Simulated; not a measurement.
# InGa3N4: a N vacancy, part 2 of 3

What does a N vacancy do to the electrons of InGa3N4? The defect is relaxed in a supercell and its densities are compared with the perfect crystal's.

DFT PBE, scalar-relativistic, plane waves, PAW. Earlier steps stand in the parts before.

## 3. Relaxing the defect cell


Contents of input.yaml:

```yaml
crystal:
  lattice:
    - [6.611212, 0.0, 0.0]
    - [-3.305606, 5.725478, 0.0]
    - [0.0, 0.0, 10.825164]
  atoms:
    - { symbol: In, position: [0.0056397329, 0.0086405869, 0.9983863416], spin: 0.5 }
    - { symbol: In, position: [0.0, 0.5, 0.998534] }
    - { symbol: In, position: [0.4918680293, -0.0109740235, 0.9982774387], spin: 0.5 }
    - { symbol: In, position: [0.4981803915, 0.5051056706, 0.9957726249], spin: 0.5 }
    - { symbol: Ga, position: [0.3207767019, 0.1610344044, 0.263370501], spin: 0.5 }
    - { symbol: Ga, position: [0.333333, 0.666667, 0.259491] }
    - { symbol: Ga, position: [0.833333, 0.166667, 0.259491] }
    - { symbol: Ga, position: [0.833333, 0.666667, 0.259491] }
    - { symbol: Ga, position: [0.333333, 0.166667, 0.738009] }
    - { symbol: Ga, position: [0.333333, 0.666667, 0.738009] }
    - { symbol: Ga, position: [0.833333, 0.166667, 0.738009] }
    - { symbol: Ga, position: [0.833333, 0.666667, 0.738009] }
    - { symbol: Ga, position: [0.0, 0.0, 0.498224] }
    - { symbol: Ga, position: [0.0, 0.5, 0.498224] }
    - { symbol: Ga, position: [0.5, 0.0, 0.498224] }
    - { symbol: Ga, position: [0.5, 0.5, 0.498224] }
    - { symbol: "N", position: [0.333333, 0.666667, 0.079963] }
    - { symbol: "N", position: [0.833333, 0.166667, 0.079963] }
    - { symbol: "N", position: [0.833333, 0.666667, 0.079963] }
    - { symbol: "N", position: [0.333333, 0.166667, 0.555965] }
    - { symbol: "N", position: [0.333333, 0.666667, 0.555965] }
    - { symbol: "N", position: [0.833333, 0.166667, 0.555965] }
    - { symbol: "N", position: [0.833333, 0.666667, 0.555965] }
    - { symbol: "N", position: [0.0018332827, 0.0066500107, 0.3124678797] }
    - { symbol: "N", position: [0.0, 0.5, 0.316436] }
    - { symbol: "N", position: [0.499787532, 0.0094729579, 0.3139271866] }
    - { symbol: "N", position: [0.4989196039, 0.4941390926, 0.3210037613] }
    - { symbol: "N", position: [0.0, 0.0, 0.795179] }
    - { symbol: "N", position: [0.0, 0.5, 0.795179] }
    - { symbol: "N", position: [0.5, 0.0, 0.795179] }
    - { symbol: "N", position: [0.5, 0.5, 0.795179] }
magnetization:
  spin_polarized: true
basis:
  ecutwfc: 420
  fft_grid_basis: typed
kpoints:
  mp_grid: { grid: [3, 3, 1] }
hamiltonian:
  xc: pbe
  pseudopotentials: { kind: paw }
scf:
  occupations: { method: gaussian, width: 0.05 }
output:
  forces: true
  stress: false
  eigenvalues: false
  bader: false
  write_density: false
  volumetric_format: npy
  populations: true
relax:
  adjacent_minimum: "off"
  max_steps: 30
  f_tol: 0.05
```

On the command line:

```bash
> dft run input.yaml --threads 4 --pin off --max-ram 10240MiB --backend cpu --events-out ev --progress --plain --runs-dir out
```

The program printed:

```text
settings of this run that can trade accuracy for cost: output.eigenvalues: false. Do not mix this run's numbers with those of runs without the same settings; the input reference describes each key
Warning: RAYON_NUM_THREADS=4 ignored (pool sized by the plan → 4); use --threads N
Engine: dft, aarch64-unknown-linux-gnu
Pseudopotentials: kind: paw
Pseudopotential: In, paw, valence charge 13, recommended cutoff 420 eV (normal), In.paw
Pseudopotential: Ga, paw, valence charge 13, recommended cutoff 420 eV (normal), Ga.paw
Pseudopotential: N, paw, valence charge 5, recommended cutoff 420 eV (normal), N.paw
Functional definition: PBE
  parameter kappa = 0.804
  parameter beta = 0.06672455060314922
  exchange = pbe_x(kappa = kappa, mu = beta*pi^2/3)
  correlation = pbe_c(beta = beta)
Crystal: 31 atoms, lattice volume = 409.758 Å³
Basis set: ecut = 420 eV, 8005 PW (Γ), exchange–correlation on 90×90×150 points (8 copies of the dense FFT grid, shifted against one another)
Bands: 174, of which v1, the nominal top of the filled ones, is band 142 counted from 1 (141 counted from 0)
Symmetry: 1 space group operations
Space group: P1 (ITA 1), of the structure as read, at distance tolerance 7.4e-5 Å
Magnetic group: BNS 1.1 (UNI 1), of the structure as read, at distance tolerance 7.4e-5 Å
k-points: 5 of 9 (time reversal used)
Non-local potential: In, projectors of the file, l = 0: 2, l = 1: 2, l = 2: 2, l = 3: 2
Non-local potential: Ga, projectors of the file, l = 0: 2, l = 1: 2, l = 2: 3, l = 3: 1
Non-local potential: N, projectors of the file, l = 0: 2, l = 1: 2, l = 2: 1
PAW form: soft (Blöchl's): semilocal exchange-correlation on the pseudo side does not see the compensation charge
PAW one-centre angular grid: In, 590 points (default); XC on 64 Gauss nodes
PAW one-centre angular grid: Ga, 590 points (default); XC on 64 Gauss nodes
PAW one-centre angular grid: N, 110 points (default); XC on 64 Gauss nodes
Initial density: superposition of atomic densities (chi_scale 0.1, normalization cell, long waves kept (reshape's long-wave potential 0.76 eV rms))
Starting moments: Σ|m| = 2 μB on 4 of 31 sites
Initial wavefunctions: pseudopotential atomic-orbital guess
Functional: x = pbe(κ = 0.804, μ = 0.2195149727645171), c = pbe(β = 0.06672455060314922)
SCF iter   1: F=—  HF=-73562.736076 eV  |F-HF|=—  |Δ(HF+E_count)|=         —  Δρ=4.85e-2 (↑4.42e-2 ↓4.85e-2)  dr2=3.54e1  dr2_m=9.46e-1  M=0.429 μB ∫|m|=0.447 μB  β_m=0.30  ethr=3.10e-3  ⟨swp⟩=6.1  Hψ=5886  notcnv=0  defer=23
preconditioner: auto → Kerker (q_TF=auto, 2.565 Å⁻¹)  [metal: Δε(μ)=0.006 eV  Ē_g=15.966 eV  σ=0.050 eV  W_gap=0.06  n_scr=110 (ndim 8)  ℏωp=30.9 eV  f_vac=0.000  D(μ)=9.91/eV (n_scr^D=66)]
spin=Collinear: Kerker preconditioning applied to the charge; magnetization (m = ρ↑ − ρ↓) channel mixes plain (no charge-response kernel on spin).
SCF iter   2: F=—  HF=-73557.264949 eV  |F-HF|=—  |Δ(HF+E_count)|=    5.47e0  Δρ=3.10e-2 (↑2.74e-2 ↓3.10e-2)  dr2=1.49e1  dr2_m=4.70e-1  M=0.461 μB ∫|m|=0.474 μB  β_m=0.30  ethr=3.10e-3  ⟨swp⟩=2.0  Hψ=2389  notcnv=0  defer=269
SCF iter   3: F=—  HF=-73554.547234 eV  |F-HF|=—  |Δ(HF+E_count)|=    2.72e0  Δρ=1.62e-2 (↑1.38e-2 ↓1.62e-2)  dr2=4.57e0  dr2_m=2.33e-1  M=0.528 μB ∫|m|=0.536 μB  β_m=0.30  ethr=3.10e-3  ⟨swp⟩=2.2  Hψ=2788  notcnv=0  defer=269
SCF iter   4: F=—  HF=-73554.018130 eV  |F-HF|=—  |Δ(HF+E_count)|=   5.29e-1  Δρ=7.36e-3 (↑7.36e-3 ↓6.31e-3)  dr2=1.57e0  dr2_m=1.17e-1  M=0.489 μB ∫|m|=0.496 μB  β_m=0.30  ethr=1.61e-3  ⟨swp⟩=2.1  Hψ=2067  notcnv=0  defer=266
SCF iter   5: F=—  HF=-73553.978851 eV  |F-HF|=—  |Δ(HF+E_count)|=   3.93e-2  Δρ=6.51e-3 (↑6.51e-3 ↓5.36e-3)  dr2=1.11e0  dr2_m=5.89e-2  M=0.475 μB ∫|m|=0.481 μB  β_m=0.30  ethr=5.55e-4  ⟨swp⟩=1.3  Hψ=1479  notcnv=0  defer=266
SCF iter   6: F=—  HF=-73553.811762 eV  |F-HF|=—  |Δ(HF+E_count)|=   1.67e-1  Δρ=4.23e-3 (↑3.30e-3 ↓4.23e-3)  dr2=1.71e-1  dr2_m=3.04e-2  M=0.459 μB ∫|m|=0.464 μB  β_m=0.30  ethr=3.91e-4  ⟨swp⟩=3.0  Hψ=1859  notcnv=0  defer=266
SCF iter   7: F=—  HF=-73553.812697 eV  |F-HF|=—  |Δ(HF+E_count)|=   9.34e-4  Δρ=2.97e-3 (↑2.36e-3 ↓2.97e-3)  dr2=1.17e-1  dr2_m=1.53e-2  M=0.461 μB ∫|m|=0.467 μB  β_m=0.30  ethr=6.03e-5  ⟨swp⟩=2.8  Hψ=2046  notcnv=0  defer=251
SCF iter   8: F=—  HF=-73553.806963 eV  |F-HF|=—  |Δ(HF+E_count)|=   5.73e-3  Δρ=1.99e-3 (↑1.75e-3 ↓1.99e-3)  dr2=3.52e-2  dr2_m=7.75e-3  M=0.450 μB ∫|m|=0.457 μB  β_m=0.30  ethr=4.12e-5  ⟨swp⟩=2.1  Hψ=1936  notcnv=0  defer=251
Mixer restart at iter 8: flushing history
spin-set hold released at iteration 8 (site moments contracting): the magnetisation degrees of freedom join the quasi-Newton model from the next iteration; the mixer history was flushed
SCF iter   9: F=—  HF=-73553.809289 eV  |F-HF|=—  |Δ(HF+E_count)|=   2.33e-3  Δρ=1.49e-3 (↑1.29e-3 ↓1.49e-3)  dr2=2.57e-2  dr2_m=3.93e-3  M=0.446 μB ∫|m|=0.454 μB  β_m=0.65  ethr=1.24e-5  ⟨swp⟩=1.0  Hψ=1740  notcnv=0  defer=251
SCF iter  10: F=—  HF=-73553.814028 eV  |F-HF|=—  |Δ(HF+E_count)|=   4.74e-3  Δρ=3.29e-4 (↑3.08e-4 ↓3.29e-4)  dr2=9.72e-3  dr2_m=2.10e-5  M=0.440 μB ∫|m|=0.451 μB  β_m=0.67  ethr=9.08e-6  ⟨swp⟩=2.0  Hψ=1748  notcnv=0  defer=251
SCF iter  11: F=—  HF=-73553.814034 eV  |F-HF|=—  |Δ(HF+E_count)|=   6.80e-6  Δρ=2.03e-4 (↑2.03e-4 ↓2.03e-4)  dr2=5.00e-3  dr2_m=4.42e-5  M=0.437 μB ∫|m|=0.449 μB  β_m=0.84  ethr=3.44e-6  ⟨swp⟩=2.0  Hψ=2149  notcnv=0  defer=251
SCF iter  12: F=—  HF=-73553.813730 eV  |F-HF|=—  |Δ(HF+E_count)|=   3.04e-4  Δρ=1.72e-4 (↑1.62e-4 ↓1.72e-4)  dr2=1.37e-3  dr2_m=9.11e-7  M=0.436 μB ∫|m|=0.448 μB  β_m=0.69  ethr=1.77e-6  ⟨swp⟩=2.0  Hψ=2758  notcnv=0  defer=251
SCF iter  13: F=—  HF=-73553.813324 eV  |F-HF|=—  |Δ(HF+E_count)|=   4.07e-4  Δρ=7.53e-5 (↑7.40e-5 ↓7.53e-5)  dr2=5.73e-4  dr2_m=1.55e-6  M=0.435 μB ∫|m|=0.447 μB  β_m=0.84  ethr=4.84e-7  ⟨swp⟩=2.0  Hψ=2935  notcnv=0  defer=251
SCF iter  14: F=—  HF=-73553.813309 eV  |F-HF|=—  |Δ(HF+E_count)|=   1.48e-5  Δρ=4.36e-5 (↑4.00e-5 ↓4.36e-5)  dr2=9.77e-5  dr2_m=1.99e-7  M=0.435 μB ∫|m|=0.447 μB  β_m=0.88  ethr=2.02e-7  ⟨swp⟩=1.9  Hψ=1755  notcnv=0  defer=251
SCF iter  15: F=-73553.813298 eV  HF=-73553.813311 eV  |F-HF|=1.23e-5  |Δ(HF+E_count)|=   2.11e-6  Δρ=2.42e-5 (↑2.42e-5 ↓2.25e-5)  dr2=1.63e-5  dr2_m=1.58e-7  M=0.435 μB ∫|m|=0.447 μB  ethr=2.21e-8  ⟨swp⟩=3.2  Hψ=4619  notcnv=0
SCF 1 converged in 15 iterations: F = -73553.813298 eV  dr2 = 1.63e-5
relax step   1: F+E_penalty+E_count = -73553.81329848 eV  Δ(F+E_penalty+E_count) = +0.000e0 eV  max|allowed force component| = 1.806e0 eV/Å  Δτ_max = 0.0000 Å  (15 SCF iters, dr2 threshold 6.25e-5 eV, accepted)
[... 21 lines left out ...]
relax step   2: F+E_penalty+E_count = -73554.23910934 eV  Δ(F+E_penalty+E_count) = -4.258e-1 eV  max|allowed force component| = 7.494e-1 eV/Å  Δτ_max = 0.1958 Å  (8 SCF iters, dr2 threshold 1.00e-4 eV, accepted)
[... 11 lines left out ...]
relax step   3: F+E_penalty+E_count = -73554.38638304 eV  Δ(F+E_penalty+E_count) = -1.473e-1 eV  max|allowed force component| = 2.514e-1 eV/Å  Δτ_max = 0.1178 Å  (7 SCF iters, dr2 threshold 3.51e-5 eV, accepted)
[... 15 lines left out ...]
relax step   4: F+E_penalty+E_count = -73554.40415217 eV  Δ(F+E_penalty+E_count) = -1.777e-2 eV  max|allowed force component| = 1.410e-1 eV/Å  Δτ_max = 0.0772 Å  (9 SCF iters, dr2 threshold 7.12e-6 eV, accepted)
[... 16 lines left out ...]
relax step   5: F+E_penalty+E_count = -73554.40855033 eV  Δ(F+E_penalty+E_count) = -4.398e-3 eV  max|allowed force component| = 9.831e-2 eV/Å  Δτ_max = 0.0672 Å  (11 SCF iters, accepted)
[... 13 lines left out ...]
relax step   6: F+E_penalty+E_count = -73554.41333866 eV  Δ(F+E_penalty+E_count) = -4.788e-3 eV  max|allowed force component| = 2.062e-2 eV/Å  Δτ_max = 0.0278 Å  (8 SCF iters, dr2 threshold 3.04e-6 eV, accepted)
[... 10 lines left out ...]
relax step   7: F+E_penalty+E_count = -73554.41333868 eV  Δ(F+E_penalty+E_count) = -2.515e-8 eV  max|allowed force component| = 2.059e-2 eV/Å  Δτ_max = 0.0000 Å  (4 SCF iters, accepted)
SCF converged after 4 iterations
Magnetization: 0.5784 μB (141.7892 up, 141.2108 down)
Absolute magnetization: 0.5911 μB (∫|ρ↑−ρ↓|, with the PAW one-centre terms)
Spin contamination: 0.0006 ħ² per cell (⟨S²⟩ above its minimum at these occupations)
Per-site moments (μB) at R_I (Å): [(0.016863081179956513, 0.8846401791629936), (0.001973999102136146, 0.8754233353373821), (0.016888376092886386, 0.8847224082360039), (0.01687387296003661, 0.8846422485648133), (9.934465621301205e-5, 0.8011692212634757), (0.0008875093343216538, 0.79870622354494), (0.0008867267167404501, 0.7987160466012321), (0.0008865696342607332, 0.7987376959814567), (0.00023774044699888472, 0.8261413175577814), (0.0011275309857687568, 0.8220079079245882), (0.0011259907058772947, 0.8220218109502695), (0.00112593579238613, 0.8220009164932078), (0.0006728529008037464, 0.818757660589549), (0.0008303596221369928, 0.815304585854066), (0.0006705824474677508, 0.8188311234163048), (0.0006716099530104444, 0.8187740735905745), (0.028413373354412966, 0.79870622354494), (0.028395772297742816, 0.7987160466012321), (0.02839540443589078, 0.7987376959814567), (0.004807027862421811, 0.8261413175577814), (0.00407047130304468, 0.8187740735905745), (0.004070836739122227, 0.818757660589549), (0.00407220661227575, 0.8187983384428983), (0.005316898513290414, 0.8012362527501442), (0.00878060880052743, 0.815304585854066), (0.005305782534447762, 0.8011843482947939), (0.005308717658027357, 0.8011692212634757), (0.014829898122529292, 0.8220218109502695), (0.009508389765423042, 0.8234284058428621), (0.014887332101513549, 0.8220454152928843), (0.014857588967272932, 0.8220009164932078)]
Free energy (F): -73554.413339 eV
Harris-Foulkes:  -73554.413339 eV  (|F-HF|=3.35e-10)
Internal energy: -73554.406216 eV  (E = F + TS)
E sigma→0 (E₀):  -73554.409777 eV
Entropy (-TS):   -0.007123 eV (-0.230 meV/atom)
Fermi energy:    11.135415 eV
--- Per-component energies (eV) ---
  E_band       = -257.154748
  E_kinetic    = 4301.702414
  E_local      = -29739.231181  (includes V_loc(G=0)·N_el)
  E_nonlocal   = 7302.786742
  E_hartree    = 13315.673612
  E_xc         = -2575.127862
  E_vxc        = -2220.661197  (∫ρ·V_xc dr)
  E_paw        = -42452.820011  (= ΣΔE_a)
  E_vpaw       = -6533.098186  (= ΣTr[D̂ρ^β])
  E_aug_tail   = 0.000295  (compensation charges beyond the density's cutoff)
  E_ewald      = -23707.390226
  E_smearing   = -0.007123  (= −TS)
  E_closure    = -0.000000  (closes the sum)
  Σ components = -73554.413339   (vs F -73554.413339, Δ=0.00e0)
--- Forces (eV/Å), atoms counted from 1 ---
  atom   1  In     0.00236775     0.00163625     0.01102594
  atom   2  In     0.00011703     0.00022534     0.02058607
  atom   3  In    -0.00113171     0.00075092     0.01553582
  atom   4  In    -0.00170179    -0.00216374     0.01678408
  atom   5  Ga    -0.00103055    -0.00185755    -0.00119618
  atom   6  Ga    -0.00287436    -0.00086939    -0.01544479
  atom   7  Ga     0.00004798     0.00124109    -0.01445169
  atom   8  Ga     0.00168091    -0.00177842    -0.01580767
  atom   9  Ga     0.00041241    -0.00209291     0.01205259
  atom  10  Ga    -0.00165145     0.00127051     0.00022154
  atom  11  Ga    -0.00220800     0.00019799     0.00136841
  atom  12  Ga     0.00232339    -0.00041342     0.00274348
  atom  13  Ga     0.00369922     0.00190726     0.00826029
  atom  14  Ga     0.00056379    -0.00029547    -0.01883273
  atom  15  Ga    -0.00084993     0.00098549     0.00834432
  atom  16  Ga     0.00017086    -0.00229130     0.00952253
  atom  17  N      0.00295008     0.00262067     0.00712335
  atom  18  N     -0.00094965    -0.00313773     0.00906077
  atom  19  N     -0.00139623     0.00113142     0.01030075
  atom  20  N      0.00076361    -0.00030692     0.00193968
  atom  21  N      0.00370325     0.00357690    -0.00578812
  atom  22  N     -0.00018081    -0.00499893    -0.00442278
  atom  23  N     -0.00369871     0.00297722    -0.00552544
  atom  24  N      0.00464319     0.00444472    -0.00677152
  atom  25  N      0.00054300     0.00060580     0.01670685
  atom  26  N     -0.00436312     0.00319020    -0.00621734
  atom  27  N      0.00039385    -0.00647612    -0.00536306
  atom  28  N     -0.00311010    -0.00053139    -0.01422281
  atom  29  N     -0.00033091    -0.00041966    -0.00751206
  atom  30  N      0.00177746    -0.00151279    -0.01401701
  atom  31  N     -0.00068050     0.00238406    -0.01600221
  max |Σ_I F_I| component: 1.06e-6 eV/Å
--- Relaxed structure (7 steps of the walk, 7 accepted, 0 SCFs on fresh bases) ---
  F+E_penalty+E_count = -73554.41333868 eV   max|allowed force component| = 2.059e-2 eV/Å
  atoms:
    - { symbol: In, position: [0.025108060109226487, 0.013043533881504822, 0.9991759475437261] }
    - { symbol: In, position: [-0.0005294311411077057, 0.500228102239391, 0.9959913390110903] }
    - { symbol: In, position: [0.48668503177469463, 0.013000253138914765, 0.9990937395861238] }
    - { symbol: In, position: [0.4867085114371026, 0.4746397801811454, 0.9991052961117148] }
    - { symbol: Ga, position: [0.33281058432948174, 0.16693885455702026, 0.28719837250197616] }
    - { symbol: Ga, position: [0.3296290023802962, 0.6653261068321977, 0.25535448059728083] }
    - { symbol: Ga, position: [0.834375837106153, 0.17008563583524255, 0.25535216974713437] }
    - { symbol: Ga, position: [0.8343997033587249, 0.6653343474001955, 0.255354099724297] }
    - { symbol: Ga, position: [0.3328454778541219, 0.16693666051889447, 0.7366516045276228] }
    - { symbol: Ga, position: [0.333238404598565, 0.6670971412504741, 0.7397807804077496] }
    - { symbol: Ga, position: [0.8326834183894397, 0.16651421423860882, 0.7397736715287975] }
    - { symbol: Ga, position: [0.8326235185746617, 0.6671258386113147, 0.7397651087299664] }
    - { symbol: Ga, position: [-0.004684259465244428, -0.0018275505223582483, 0.5011888271455548] }
    - { symbol: Ga, position: [-0.000557228632027118, 0.5002348469753288, 0.4985346291344219] }
    - { symbol: Ga, position: [0.5014650364173825, -0.001813484451986544, 0.5012028405295554] }
    - { symbol: Ga, position: [0.501482904624323, 0.5043249653964198, 0.5011777590274948] }
    - { symbol: N, position: [0.33741066523232566, 0.669174871734993, 0.07653549662239739] }
    - { symbol: N, position: [0.8305003049783111, 0.16228600701363935, 0.07653120309701854] }
    - { symbol: N, position: [0.8304943792501273, 0.6692037911069698, 0.0765279803792975] }
    - { symbol: N, position: [0.3327564218229029, 0.16690660898255708, 0.551641311542724] }
    - { symbol: N, position: [0.3329052217264672, 0.6669467130306923, 0.5553276684506525] }
    - { symbol: N, position: [0.8327107032491637, 0.16677180299605146, 0.5553174035261119] }
    - { symbol: N, position: [0.832696994120904, 0.6669526627785352, 0.5553219991148266] }
    - { symbol: N, position: [-0.0022773627021213374, -0.0006382870711898686, 0.3152318537730093] }
    - { symbol: N, position: [-0.0005463220264163016, 0.5002342087047426, 0.31595116302618753] }
    - { symbol: N, position: [0.5003139032370921, -0.0006235174764298521, 0.3152318747308963] }
    - { symbol: N, position: [0.5003412389598698, 0.5020015939139768, 0.3152199980624079] }
    - { symbol: N, position: [-0.0004878268242705736, 0.0002327439998792368, 0.7931370722267529] }
    - { symbol: N, position: [-0.0004929227076262976, 0.5002541877030439, 0.7931464341014204] }
    - { symbol: N, position: [0.4995347525578489, 0.0002458515401644255, 0.7930951432252079] }
    - { symbol: N, position: [0.49952255160962866, 0.5002682145600688, 0.793128466066583] }
--- Löwdin populations: 31 sites ---
  site symbol       q [e]    m [muB]
     0     In     12.3589     0.0919
     1     In     12.1118     0.0116
     2     In     12.3588     0.0919
     3     In     12.3587     0.0919
     4     Ga     12.2657     0.0054
     5     Ga     12.2478     0.0042
     6     Ga     12.2479     0.0042
     7     Ga     12.2478     0.0042
     8     Ga     12.2827     0.0043
     9     Ga     12.2721     0.0043
    10     Ga     12.2721     0.0043
    11     Ga     12.2720     0.0043
    12     Ga     12.2437     0.0023
    13     Ga     12.2450     0.0037
    14     Ga     12.2437     0.0023
    15     Ga     12.2437     0.0023
    16      N      5.8160     0.0397
    17      N      5.8160     0.0397
    18      N      5.8160     0.0397
    19      N      5.7270     0.0055
    20      N      5.7204     0.0049
    21      N      5.7204     0.0049
    22      N      5.7204     0.0049
    23      N      5.7121     0.0064
    24      N      5.7232     0.0111
    25      N      5.7121     0.0064
    26      N      5.7121     0.0064
    27      N      5.7337     0.0175
    28      N      5.7410     0.0122
    29      N      5.7337     0.0175
    30      N      5.7337     0.0175
  spilling = 0.002082 (of n_electrons = 283.000000)
settings of this run that can trade accuracy for cost: output.eigenvalues: false. Do not mix this run's numbers with those of runs without the same settings; the input reference describes each key
```

Wall time 5.7 min (4 threads of Arm Neoverse N1, shared host); peak memory 1.8 GiB.

| step | energy from step 1 (eV) | largest force component (eV/Å) |
| --- | --- | --- |
| 1 | 0.000 | 1.806 |
| 2 | -0.426 | 0.749 |
| 3 | -0.573 | 0.251 |
| 4 | -0.591 | 0.141 |
| 5 | -0.595 | 0.098 |
| 6 | -0.600 | 0.021 |
| 7 | -0.600 | 0.021 |

(Part 2 of 3 ends here.)
